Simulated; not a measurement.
# Al4W: relaxation and properties, part 2 of 4

Aim: for Al4W, find the equilibrium cell, compute bands, density of states and charges and compare with the cell as listed.

DFT PBE, scalar-relativistic, plane waves, PAW. Earlier steps stand in the parts before.

## Step 3: Relaxing cell and atoms

Changes to input.yaml since step 2:

```diff
@@ -24,3 +24,3 @@
 kpoints:
-  mp_grid: { grid: [4, 4, 4] }
+  mp_grid: { grid: [8, 8, 8] }
 hamiltonian:
@@ -33 +33,6 @@
   eigenvalues: true
+relax:
+  adjacent_minimum: "off"
+  f_tol: 0.005
+  max_steps: 80
+  cell: { stress_tol: 0.05 }
```

Started as:

```console
$ dft run input.yaml --threads 4 --pin off --max-ram 9216MiB --backend cpu --events-out ev --progress --plain --runs-dir out
```

Output:

```text
Warning: RAYON_NUM_THREADS=4 ignored (pool sized by the plan → 4); use --threads N
Engine: dft, aarch64-unknown-linux-gnu
Pseudopotentials: kind: paw
Pseudopotential: Al, paw, valence charge 3, recommended cutoff 420 eV (normal), Al.paw
Pseudopotential: W, paw, valence charge 14, recommended cutoff 420 eV (normal), W.paw
Functional definition: PBE
  parameter kappa = 0.804
  parameter beta = 0.06672455060314922
  exchange = pbe_x(kappa = kappa, mu = beta*pi^2/3)
  correlation = pbe_c(beta = beta)
Crystal: 15 atoms, lattice volume = 237.309 Å³
Basis set: ecut = 420 eV, 4649 PW (Γ), exchange–correlation on 128×128×72 points (8 copies of the dense FFT grid, shifted against one another)
Bands: 54, of which v1, the nominal top of the filled ones, is band 39 counted from 1 (38 counted from 0)
Symmetry: 2 space group operations
Space group: Cm (ITA 8), of the structure as read, at distance tolerance 6.2e-5 Å
k-points: 150 of 512 (time reversal used)
Non-local potential: Al, projectors of the file, l = 0: 2, l = 1: 2, l = 2: 1
Non-local potential: W, projectors of the file, l = 0: 3, l = 1: 2, l = 2: 2, l = 3: 1
PAW form: soft (Blöchl's): semilocal exchange-correlation on the pseudo side does not see the compensation charge
PAW one-centre angular grid: Al, 110 points (default); XC on 64 Gauss nodes
PAW one-centre angular grid: W, 590 points (default); XC on 64 Gauss nodes
Initial density: superposition of atomic densities (neutral atoms: chi_scale 0, normalization atom), corrected by the library's trained network
Initial wavefunctions: pseudopotential atomic-orbital guess
Functional: x = pbe(κ = 0.804, μ = 0.2195149727645171), c = pbe(β = 0.06672455060314922)
SCF iter   1: F=—  HF=-37606.663925 eV  |F-HF|=—  |Δ(HF+E_count)|=         —  Δρ=4.47e-3  dr2=7.77e-2  ethr=1.77e-3  ⟨swp⟩=6.5  Hψ=36214  notcnv=0  defer=25
preconditioner: auto → Kerker (q_TF=auto, 2.266 Å⁻¹)  [metal: Δε(μ)=0.003 eV  Ē_g=6.283 eV  σ=0.100 eV  W_gap=0.01  n_scr=44 (ndim 8)  ℏωp=17.7 eV  f_vac=0.000  D(μ)=5.25/eV (n_scr^D=34)]
SCF iter   2: F=—  HF=-37606.655019 eV  |F-HF|=—  |Δ(HF+E_count)|=   8.91e-3  Δρ=2.38e-3  dr2=2.01e-2  ethr=9.96e-5  ⟨swp⟩=1.0  Hψ=9450  notcnv=0  defer=62
SCF iter   3: F=—  HF=-37606.651517 eV  |F-HF|=—  |Δ(HF+E_count)|=   3.50e-3  Δρ=3.74e-4  dr2=5.71e-4  ethr=2.58e-5  ⟨swp⟩=2.4  Hψ=9871  notcnv=0  defer=62
SCF iter   4: F=—  HF=-37606.651429 eV  |F-HF|=—  |Δ(HF+E_count)|=   8.88e-5  Δρ=7.18e-5  dr2=2.28e-5  ethr=7.32e-7  ⟨swp⟩=2.5  Hψ=10770  notcnv=0  defer=62
SCF iter   5: F=—  HF=-37606.651705 eV  |F-HF|=—  |Δ(HF+E_count)|=   2.77e-4  Δρ=1.43e-5  dr2=1.26e-6  ethr=2.92e-8  ⟨swp⟩=2.4  Hψ=10724  notcnv=0  defer=62
SCF iter   6: F=-37606.651705 eV  HF=-37606.651705 eV  |F-HF|=2.90e-8  |Δ(HF+E_count)|=   2.04e-7  Δρ=2.63e-6  dr2=3.93e-8  ethr=1.28e-10  ⟨swp⟩=11.3  Hψ=38507  notcnv=0
SCF 1 converged in 6 iterations: F = -37606.651705 eV  dr2 = 3.93e-8
relax step   1: F+E_penalty+E_count = -37606.65170500 eV  Δ(F+E_penalty+E_count) = +0.000e0 eV  max|allowed force component| = 9.490e-2 eV/Å  Δτ_max = 0.0000 Å  P = +2.914 GPa  Ω = 237.309 Å³  (6 SCF iters, dr2 threshold 1.00e-7 eV, accepted)
Crystal: 15 atoms, lattice volume = 245.969 Å³
Basis set: ecut = 420 eV, 4797 PW (Γ), exchange–correlation on 128×128×72 points (8 copies of the dense FFT grid, shifted against one another)
Initial density: handed on by an earlier stage of this run
Initial wavefunctions: those handed on with the density
iter 1 solved again at ethr=3.18e-5 eV; its pass at ethr=3.10e-3 eV (dr2=2.48e-2 eV) is discarded
SCF iter   1: F=—  HF=-37606.686637 eV  |F-HF|=—  |Δ(HF+E_count)|=         —  Δρ=1.84e-3  dr2=2.17e-2  ethr=3.18e-5  ⟨swp⟩=1.4  Hψ=39345  notcnv=0
preconditioner: auto → Kerker (q_TF=auto, 2.253 Å⁻¹)  [metal: Δε(μ)=0.006 eV  Ē_g=6.112 eV  σ=0.100 eV  W_gap=0.03  n_scr=44 (ndim 8)  ℏωp=17.4 eV  f_vac=0.000  D(μ)=5.82/eV (n_scr^D=34)]
SCF iter   2: F=—  HF=-37606.682476 eV  |F-HF|=—  |Δ(HF+E_count)|=   4.16e-3  Δρ=1.07e-3  dr2=6.92e-3  ethr=2.79e-5  ⟨swp⟩=1.0  Hψ=8100  notcnv=0
SCF iter   3: F=—  HF=-37606.680507 eV  |F-HF|=—  |Δ(HF+E_count)|=   1.97e-3  Δρ=1.91e-4  dr2=1.50e-4  ethr=8.87e-6  ⟨swp⟩=2.5  Hψ=11966  notcnv=0
SCF iter   4: F=—  HF=-37606.680773 eV  |F-HF|=—  |Δ(HF+E_count)|=   2.66e-4  Δρ=2.07e-5  dr2=2.86e-6  ethr=1.92e-7  ⟨swp⟩=2.0  Hψ=12145  notcnv=0
iter 5 did not close the SCF: its close was put off for the readings that it lacked (scf_convergence_deferred on its scf_iter line)
SCF iter   5: F=-37606.680773 eV  HF=-37606.680773 eV  |F-HF|=9.39e-8  |Δ(HF+E_count)|=   2.86e-7  Δρ=4.90e-6  dr2=1.39e-7  ethr=3.67e-9  ⟨swp⟩=1.3  Hψ=9066  notcnv=0
SCF iter   6: F=-37606.680773 eV  HF=-37606.680773 eV  |F-HF|=2.71e-9  |Δ(HF+E_count)|=   1.53e-8  Δρ=9.30e-7  dr2=3.91e-9  ethr=1.79e-10  ⟨swp⟩=4.6  Hψ=27251  notcnv=0
SCF 2 converged in 6 iterations: F = -37606.680773 eV  dr2 = 3.91e-9
relax step   2: F+E_penalty+E_count = -37606.68077298 eV  Δ(F+E_penalty+E_count) = -2.907e-2 eV  max|allowed force component| = 8.640e-2 eV/Å  Δτ_max = 0.0224 Å  P = -1.656 GPa  Ω = 245.969 Å³  energy of the carried Pulay correction = -3.334e-3 eV  (6 SCF iters, dr2 threshold 1.50e-6 eV, accepted)
Crystal: 15 atoms, lattice volume = 242.865 Å³
Basis set: ecut = 420 eV, 4729 PW (Γ), exchange–correlation on 128×128×72 points (8 copies of the dense FFT grid, shifted against one another)
iter 1 solved again at ethr=4.53e-6 eV; its pass at ethr=3.10e-3 eV (dr2=3.54e-3 eV) is discarded
SCF iter   1: F=—  HF=-37606.700795 eV  |F-HF|=—  |Δ(HF+E_count)|=         —  Δρ=6.83e-4  dr2=3.28e-3  ethr=4.53e-6  ⟨swp⟩=2.6  Hψ=37349  notcnv=0
preconditioner: auto → Kerker (q_TF=auto, 2.258 Å⁻¹)  [metal: Δε(μ)=0.004 eV  Ē_g=6.174 eV  σ=0.100 eV  W_gap=0.02  n_scr=44 (ndim 8)  ℏωp=17.5 eV  f_vac=0.000  D(μ)=5.73/eV (n_scr^D=34)]
SCF iter   2: F=—  HF=-37606.700221 eV  |F-HF|=—  |Δ(HF+E_count)|=   5.73e-4  Δρ=3.80e-4  dr2=9.45e-4  ethr=4.21e-6  ⟨swp⟩=1.0  Hψ=8100  notcnv=0
SCF iter   3: F=—  HF=-37606.700252 eV  |F-HF|=—  |Δ(HF+E_count)|=   3.11e-5  Δρ=7.08e-5  dr2=2.41e-5  ethr=1.21e-6  ⟨swp⟩=2.1  Hψ=11847  notcnv=0
iter 4 did not close the SCF: its close was put off for the readings that it lacked (scf_convergence_deferred on its scf_iter line)
SCF iter   4: F=-37606.700245 eV  HF=-37606.700246 eV  |F-HF|=1.27e-6  |Δ(HF+E_count)|=   6.30e-6  Δρ=1.37e-5  dr2=1.44e-6  ethr=3.09e-8  ⟨swp⟩=2.5  Hψ=11958  notcnv=0
iter 5 did not close the SCF: its close was put off for the readings that it lacked (scf_convergence_deferred on its scf_iter line)
SCF iter   5: F=-37606.700246 eV  HF=-37606.700246 eV  |F-HF|=2.05e-8  |Δ(HF+E_count)|=   1.94e-7  Δρ=2.24e-6  dr2=2.84e-8  ethr=1.85e-9  ⟨swp⟩=2.2  Hψ=10149  notcnv=0
SCF iter   6: F=-37606.700246 eV  HF=-37606.700246 eV  |F-HF|=1.19e-9  |Δ(HF+E_count)|=   3.02e-9  Δρ=4.57e-7  dr2=1.51e-9  ethr=3.64e-11  ⟨swp⟩=2.8  Hψ=23834  notcnv=0
SCF 3 converged in 6 iterations: F = -37606.700246 eV  dr2 = 1.51e-9
relax step   3: F+E_penalty+E_count = -37606.70024599 eV  Δ(F+E_penalty+E_count) = -1.947e-2 eV  max|allowed force component| = 1.555e-2 eV/Å  Δτ_max = 0.0069 Å  P = -0.080 GPa  Ω = 242.865 Å³  energy of the carried Pulay correction = -2.153e-3 eV  (6 SCF iters, dr2 threshold 1.50e-6 eV, accepted)
Crystal: 15 atoms, lattice volume = 242.843 Å³
Basis set: ecut = 420 eV, 4727 PW (Γ), exchange–correlation on 128×128×72 points (8 copies of the dense FFT grid, shifted against one another)
iter 1 solved again at ethr=9.29e-7 eV; its pass at ethr=3.10e-3 eV (dr2=7.25e-4 eV) is discarded
SCF iter   1: F=—  HF=-37606.700812 eV  |F-HF|=—  |Δ(HF+E_count)|=         —  Δρ=4.17e-4  dr2=7.23e-4  ethr=9.29e-7  ⟨swp⟩=2.3  Hψ=35484  notcnv=0
preconditioner: auto → Kerker (q_TF=auto, 2.258 Å⁻¹)  [metal: Δε(μ)=0.001 eV  Ē_g=6.175 eV  σ=0.100 eV  W_gap=0.00  n_scr=44 (ndim 8)  ℏωp=17.5 eV  f_vac=0.000  D(μ)=5.80/eV (n_scr^D=34)]
SCF iter   2: F=—  HF=-37606.700733 eV  |F-HF|=—  |Δ(HF+E_count)|=   7.96e-5  Δρ=2.49e-4  dr2=2.28e-4  ethr=9.27e-7  ⟨swp⟩=1.0  Hψ=8100  notcnv=0
SCF iter   3: F=—  HF=-37606.700693 eV  |F-HF|=—  |Δ(HF+E_count)|=   3.98e-5  Δρ=3.54e-5  dr2=3.73e-6  ethr=2.92e-7  ⟨swp⟩=2.1  Hψ=11983  notcnv=0
SCF iter   4: F=—  HF=-37606.700960 eV  |F-HF|=—  |Δ(HF+E_count)|=   2.67e-4  Δρ=5.36e-6  dr2=1.01e-7  ethr=4.79e-9  ⟨swp⟩=2.0  Hψ=12112  notcnv=0
iter 5 did not close the SCF: its close was put off for the readings that it lacked (scf_convergence_deferred on its scf_iter line)
SCF iter   5: F=-37606.700960 eV  HF=-37606.700960 eV  |F-HF|=9.09e-10  |Δ(HF+E_count)|=   6.61e-9  Δρ=9.95e-7  dr2=2.90e-9  ethr=1.30e-10  ⟨swp⟩=2.7  Hψ=11677  notcnv=0
SCF iter   6: F=-37606.700960 eV  HF=-37606.700960 eV  |F-HF|=5.09e-11  |Δ(HF+E_count)|=  3.27e-10  Δρ=1.94e-7  dr2=1.24e-10  ethr=3.72e-12  ⟨swp⟩=2.0  Hψ=24497  notcnv=0
SCF 4 converged in 6 iterations: F = -37606.700960 eV  dr2 = 1.24e-10
relax step   4: F+E_penalty+E_count = -37606.70096028 eV  Δ(F+E_penalty+E_count) = -7.143e-4 eV  max|allowed force component| = 1.013e-2 eV/Å  Δτ_max = 0.0163 Å  P = -0.004 GPa  Ω = 242.843 Å³  energy of the carried Pulay correction = -2.144e-3 eV  (6 SCF iters, dr2 threshold 4.45e-8 eV, accepted)
Crystal: 15 atoms, lattice volume = 242.859 Å³
iter 1 solved again at ethr=7.09e-8 eV; its pass at ethr=3.10e-3 eV (dr2=5.53e-5 eV) is discarded
SCF iter   1: F=—  HF=-37606.700776 eV  |F-HF|=—  |Δ(HF+E_count)|=         —  Δρ=9.90e-5  dr2=5.75e-5  ethr=7.09e-8  ⟨swp⟩=2.0  Hψ=35779  notcnv=0
preconditioner: auto → Kerker (q_TF=auto, 2.258 Å⁻¹)  [metal: Δε(μ)=0.003 eV  Ē_g=6.175 eV  σ=0.100 eV  W_gap=0.02  n_scr=44 (ndim 8)  ℏωp=17.5 eV  f_vac=0.000  D(μ)=5.80/eV (n_scr^D=34)]
SCF iter   2: F=—  HF=-37606.701005 eV  |F-HF|=—  |Δ(HF+E_count)|=   2.28e-4  Δρ=5.92e-5  dr2=2.16e-5  ethr=7.09e-8  ⟨swp⟩=1.0  Hψ=8100  notcnv=0
SCF iter   3: F=—  HF=-37606.700994 eV  |F-HF|=—  |Δ(HF+E_count)|=   1.06e-5  Δρ=7.09e-6  dr2=2.98e-7  ethr=2.77e-8  ⟨swp⟩=2.5  Hψ=11405  notcnv=0
SCF iter   4: F=—  HF=-37606.701026 eV  |F-HF|=—  |Δ(HF+E_count)|=   3.21e-5  Δρ=1.81e-6  dr2=1.14e-8  ethr=3.82e-10  ⟨swp⟩=2.1  Hψ=11483  notcnv=0
iter 5 did not close the SCF: its close was put off for the readings that it lacked (scf_convergence_deferred on its scf_iter line)
SCF iter   5: F=-37606.701026 eV  HF=-37606.701026 eV  |F-HF|=3.27e-10  |Δ(HF+E_count)|=   1.68e-9  Δρ=3.44e-7  dr2=5.35e-10  ethr=1.46e-11  ⟨swp⟩=2.5  Hψ=12104  notcnv=0
SCF iter   6: F=-37606.701026 eV  HF=-37606.701026 eV  |F-HF|=2.91e-11  |Δ(HF+E_count)|=  6.55e-11  Δρ=5.85e-8  dr2=1.94e-11  ethr=1.00e-12  ⟨swp⟩=2.1  Hψ=20754  notcnv=0
SCF 5 converged in 6 iterations: F = -37606.701026 eV  dr2 = 1.94e-11
relax step   5: F+E_penalty+E_count = -37606.70102617 eV  Δ(F+E_penalty+E_count) = -6.588e-5 eV  max|allowed force component| = 4.164e-3 eV/Å  Δτ_max = 0.0023 Å  P = -0.002 GPa  Ω = 242.859 Å³  energy of the carried Pulay correction = -2.150e-3 eV  (6 SCF iters, dr2 threshold 7.18e-9 eV, accepted)
Initial wavefunctions: pseudopotential atomic-orbital guess (no wavefunctions were taken with the density)
iter 1 solved again at ethr=3.08e-7 eV; its pass at ethr=3.10e-3 eV (dr2=2.41e-4 eV) is discarded
SCF iter   1: F=—  HF=-37606.703155 eV  |F-HF|=—  |Δ(HF+E_count)|=         —  Δρ=7.35e-5  dr2=5.68e-7  ethr=3.08e-7  ⟨swp⟩=3.0  Hψ=54611  notcnv=0
preconditioner: auto → Kerker (q_TF=auto, 2.258 Å⁻¹)  [metal: Δε(μ)=0.004 eV  Ē_g=6.175 eV  σ=0.100 eV  W_gap=0.02  n_scr=44 (ndim 8)  ℏωp=17.5 eV  f_vac=0.000  D(μ)=5.80/eV (n_scr^D=34)]
SCF iter   2: F=—  HF=-37606.703438 eV  |F-HF|=—  |Δ(HF+E_count)|=   2.83e-4  Δρ=3.75e-5  dr2=1.44e-7  ethr=7.29e-10  ⟨swp⟩=2.2  Hψ=13374  notcnv=0
SCF iter   3: F=—  HF=-37606.703445 eV  |F-HF|=—  |Δ(HF+E_count)|=   6.91e-6  Δρ=1.95e-6  dr2=1.30e-9  ethr=1.84e-10  ⟨swp⟩=2.0  Hψ=13976  notcnv=0
SCF iter   4: F=—  HF=-37606.703445 eV  |F-HF|=—  |Δ(HF+E_count)|=   1.37e-8  Δρ=4.08e-7  dr2=2.08e-10  ethr=1.67e-12  ⟨swp⟩=2.0  Hψ=12203  notcnv=0
iter 5 did not close the SCF: its close was put off for the readings that it lacked (scf_convergence_deferred on its scf_iter line)
SCF iter   5: F=-37606.703445 eV  HF=-37606.703445 eV  |F-HF|=2.18e-11  |Δ(HF+E_count)|=  1.46e-10  Δρ=7.86e-8  dr2=1.44e-11  ethr=1.00e-12  ⟨swp⟩=1.0  Hψ=8100  notcnv=0
SCF iter   6: F=-37606.703445 eV  HF=-37606.703445 eV  |F-HF|=0.00e0  |Δ(HF+E_count)|=  7.28e-12  Δρ=1.00e-8  dr2=3.17e-13  ethr=1.00e-12  ⟨swp⟩=3.4  Hψ=24057  notcnv=0
SCF 6 converged in 6 iterations: F = -37606.703445 eV  dr2 = 3.17e-13
relax step   6: F+E_penalty+E_count = -37606.70344521 eV  Δ(F+E_penalty+E_count) = -2.419e-3 eV  max|allowed force component| = 4.201e-3 eV/Å  Δτ_max = 0.0000 Å  P = +0.012 GPa  Ω = 242.859 Å³  stress off target by 2.39e-2 GPa  SCF on the basis re-selected at this cell (its energy is not comparable with the rows above)  (6 SCF iters)
basis re-selected at this cell: Δ(F+E_penalty+E_count) = -2.419e-3 eV, ΔP = +0.014 GPa vs the last step (what re-selecting the basis moved, of the pressure what is left beyond the Pulay correction that the steps carried, after the strain that the cell walked since its last selection, with what the two solves' SCF thresholds leave and, on support functions, any second-order correction that the steps lacked; it is no measure of the basis error at this ecutwfc). This SCF's stress stands 2.39e-2 GPa from its target on what of the cell is left free (relax.cell.stress_tol is 5.00e-2 GPa) and its largest allowed force component is 4.20e-3 eV/Å (relax.f_tol is 5.00e-3 eV/Å): within both
SCF converged after 6 iterations
Free energy (F): -37606.703445 eV
Harris-Foulkes:  -37606.703445 eV  (|F-HF|=0.00e0)
Internal energy: -37606.674447 eV  (E = F + TS)
E sigma→0 (E₀):  -37606.688946 eV
Entropy (-TS):   -0.028998 eV (-1.933 meV/atom)
Fermi energy:    10.356434 eV
--- Per-component energies (eV) ---
  E_band       = -496.569775
  E_kinetic    = 1632.367311
  E_local      = -4222.515607  (includes V_loc(G=0)·N_el)
  E_nonlocal   = 129.062805
  E_hartree    = 1727.065779
  E_xc         = -1280.154421
  E_vxc        = -1067.231000  (∫ρ·V_xc dr)
  E_paw        = -31298.558550  (= ΣΔE_a)
  E_vpaw       = -422.384631  (= ΣTr[D̂ρ^β])
  E_aug_tail   = -0.000206  (compensation charges beyond the density's cutoff)
  E_ewald      = -4293.941558
  E_smearing   = -0.028998  (= −TS)
  E_closure    = 0.000000  (closes the sum)
  Σ components = -37606.703445   (vs F -37606.703445, Δ=0.00e0)
--- Forces (eV/Å), atoms counted from 1 ---
  atom   1  Al     0.00095438    -0.00000000     0.00146937
  atom   2  Al    -0.00228066     0.00000000    -0.00039650
  atom   3  Al    -0.00059573     0.00270277     0.00038636
  atom   4  Al    -0.00059573    -0.00270277     0.00038636
  atom   5  Al     0.00042656    -0.00087434     0.00002691
  atom   6  Al     0.00042656     0.00087434     0.00002691
  atom   7  Al     0.00083045    -0.00000919     0.00128951
  atom   8  Al     0.00083045     0.00000919     0.00128951
  atom   9  Al     0.00015273    -0.00033338     0.00156245
  atom  10  Al     0.00015273     0.00033338     0.00156245
  atom  11  Al    -0.00037467     0.00095106    -0.00090103
  atom  12  Al    -0.00037467    -0.00095106    -0.00090103
  atom  13  W      0.00420085    -0.00000000    -0.00131588
  atom  14  W     -0.00187656    -0.00086551    -0.00224339
  atom  15  W     -0.00187656     0.00086551    -0.00224339
  max |Σ_I F_I| component: 1.38e-6 eV/Å
--- Stress (GPa, compression-positive) ---
       -0.000067       0.000000      -0.012284
        0.000000       0.023934      -0.000000
       -0.012284      -0.000000       0.012859
  P = ⅓ Tr σ = 0.0122 GPa (0.122 kbar)
--- Band table (eV; the first three rows and the last of 150) ---
  k-point 0: bands = ["-62.7377", "-62.7377", "-62.6193", "-27.0765", "-27.0728", "-27.0381", "-27.0357", "-27.0187", "-27.0026", "-26.9836", "-26.9398", "-26.8648", "-0.0778", "1.7916", "2.0030", "4.9273", "5.0271", "5.2578", "5.4281", "5.7864", "5.8354", "6.4347", "6.7205", "6.8808", "7.0404", "7.2356", "7.3129", "7.5297", "7.7973", "7.9185", "8.1877", "8.5295", "8.6835", "8.9991", "9.1013", "9.3913", "9.4759", "9.6785", "9.9585", "9.9726", "10.8305", "11.2466", "11.6502", "12.1908", "12.3829", "12.5863", "12.9599", "13.1345", "13.5257", "13.9069", "14.1237", "14.2642", "14.6403", "14.6871"]
  k-point 1: bands = ["-62.7377", "-62.7377", "-62.6193", "-27.0765", "-27.0728", "-27.0381", "-27.0359", "-27.0190", "-27.0026", "-26.9835", "-26.9398", "-26.8648", "0.0162", "1.8728", "2.0925", "4.1127", "5.0086", "5.3036", "5.5012", "5.8191", "5.8992", "6.1718", "6.2801", "7.0300", "7.1676", "7.4020", "7.5148", "7.7027", "7.9216", "8.0446", "8.2694", "8.5310", "8.8041", "9.0325", "9.1422", "9.2709", "9.3503", "9.7765", "9.8570", "10.0720", "10.8429", "11.4683", "11.4804", "12.2481", "12.5977", "12.6246", "12.7773", "13.0493", "13.3315", "13.7955", "14.0055", "14.2811", "14.4508", "14.7143"]
  k-point 2: bands = ["-62.7377", "-62.7377", "-62.6193", "-27.0763", "-27.0728", "-27.0382", "-27.0363", "-27.0195", "-27.0025", "-26.9834", "-26.9397", "-26.8650", "0.2963", "2.1107", "2.3570", "3.1124", "4.6091", "4.7642", "5.4813", "5.5563", "5.9944", "6.2492", "6.7420", "6.8097", "6.8691", "7.3209", "7.5818", "7.9433", "8.1095", "8.5781", "8.7192", "8.7659", "8.8559", "8.9148", "9.1399", "9.1853", "9.3383", "9.6666", "10.1233", "10.2169", "10.9364", "11.3009", "11.7034", "12.2261", "12.2422", "12.8437", "13.0612", "13.1827", "13.3487", "13.5831", "13.8087", "14.2636", "14.4010", "14.5600"]
  k-point 149: bands = ["-62.7377", "-62.7377", "-62.6193", "-27.0762", "-27.0727", "-27.0381", "-27.0371", "-27.0201", "-27.0032", "-26.9824", "-26.9398", "-26.8652", "1.6557", "1.8276", "1.9503", "2.0545", "4.8612", "5.0734", "5.1552", "5.3288", "5.7924", "6.0570", "6.3114", "6.7638", "7.1457", "7.3509", "7.5820", "7.6925", "8.0232", "8.2709", "8.3160", "8.3949", "8.6445", "9.0173", "9.3360", "9.4894", "9.8059", "10.3655", "10.4034", "10.9245", "11.3582", "11.5440", "12.2802", "12.3394", "12.9321", "13.0148", "13.3307", "13.3646", "13.5517", "13.8874", "14.0351", "14.1841", "14.2595", "14.3047"]
--- Relaxed structure (5 steps of the walk, 5 accepted, 1 SCFs on fresh bases) ---
  F+E_penalty+E_count = -37606.70344521 eV   max|allowed force component| = 4.201e-3 eV/Å   (the final SCF, on the basis selected at the relaxed cell)
  cell:  # Å, volume = 242.8589 Å³
    - [2.6398091058933155, -8.91103082563086, -0.0069289563074819436]
    - [2.6398091058933155, 8.91103082563086, -0.0069289563074819436]
    - [-0.8963439093911044, 0.0, 5.164418943027491]
  atoms:
    - { symbol: Al, position: [0.8538631327189425, 0.8538631327189425, 0.4874273000433949] }
    - { symbol: Al, position: [0.495658550834796, 0.495658550834796, 0.8480319268292479] }
    - { symbol: Al, position: [0.2643146015307452, 0.4183450648148153, 0.3125167494663925] }
    - { symbol: Al, position: [0.4183450648148153, 0.2643146015307452, 0.3125167494663925] }
    - { symbol: Al, position: [0.06725905917828616, 0.30390403186028236, 0.7845724169755728] }
    - { symbol: Al, position: [0.30390403186028236, 0.06725905917828616, 0.7845724169755728] }
    - { symbol: Al, position: [0.6955173171893744, 0.9426717278638584, 0.19292277476262973] }
    - { symbol: Al, position: [0.9426717278638584, 0.6955173171893744, 0.19292277476262973] }
    - { symbol: Al, position: [0.07994291611776036, 0.5502867412260141, 0.41779260517332145] }
    - { symbol: Al, position: [0.5502867412260141, 0.07994291611776036, 0.41779260517332145] }
    - { symbol: Al, position: [0.7266227027105947, 0.2266097434461803, 0.9280301532531965] }
    - { symbol: Al, position: [0.2266097434461803, 0.7266227027105947, 0.9280301532531965] }
    - { symbol: W, position: [0.00919072642730657, 0.00919072642730657, 0.0071760803454626295] }
    - { symbol: W, position: [0.5338006987519308, 0.8073303653291131, 0.6697192567598341] }
    - { symbol: W, position: [0.8073303653291131, 0.5338006987519308, 0.6697192567598341] }
```

It took 5.2 min on 4 threads of Arm Neoverse V1, shared host; peak memory 1.7 GiB.

Step by step:

```csv
step,energy from step 1 (eV/cell),largest force component (eV/Å),pressure (GPa),volume (Å³)
1,0.0000,0.0949,2.91,237.31
2,-0.0291,0.0864,-1.66,245.97
3,-0.0485,0.0155,-0.08,242.86
4,-0.0493,0.0101,0.00,242.84
5,-0.0493,0.0042,0.00,242.86
6,-0.0517,0.0042,0.01,242.86
```

Step 1 is the start. Step 6 repeats the geometry before it on a plane-wave basis chosen anew for that cell, so its energy need not be comparable with the rows above.

Lengths and angles in the start's conventional setting:

|  | before | after | change |
| --- | --- | --- | --- |
| a (Å) | 5.238 | 5.280 | +0.8 % |
| b (Å) | 17.684 | 17.822 | +0.8 % |
| c (Å) | 5.199 | 5.242 | +0.8 % |
| β (°) | 99.70 | 100.00 | +0.3 % |
| volume (Å³/atom) | 15.82 | 16.19 | +2.3 % |
| shortest distance (Å) | 2.538 | 2.556 | +0.7 % |
| space group (0.01 Å) | Cm | Cm | same |

Forces and stress were held to the start's 2 operations: a distortion of lower symmetry was not tested.

(Continued in part 3 of 4.)
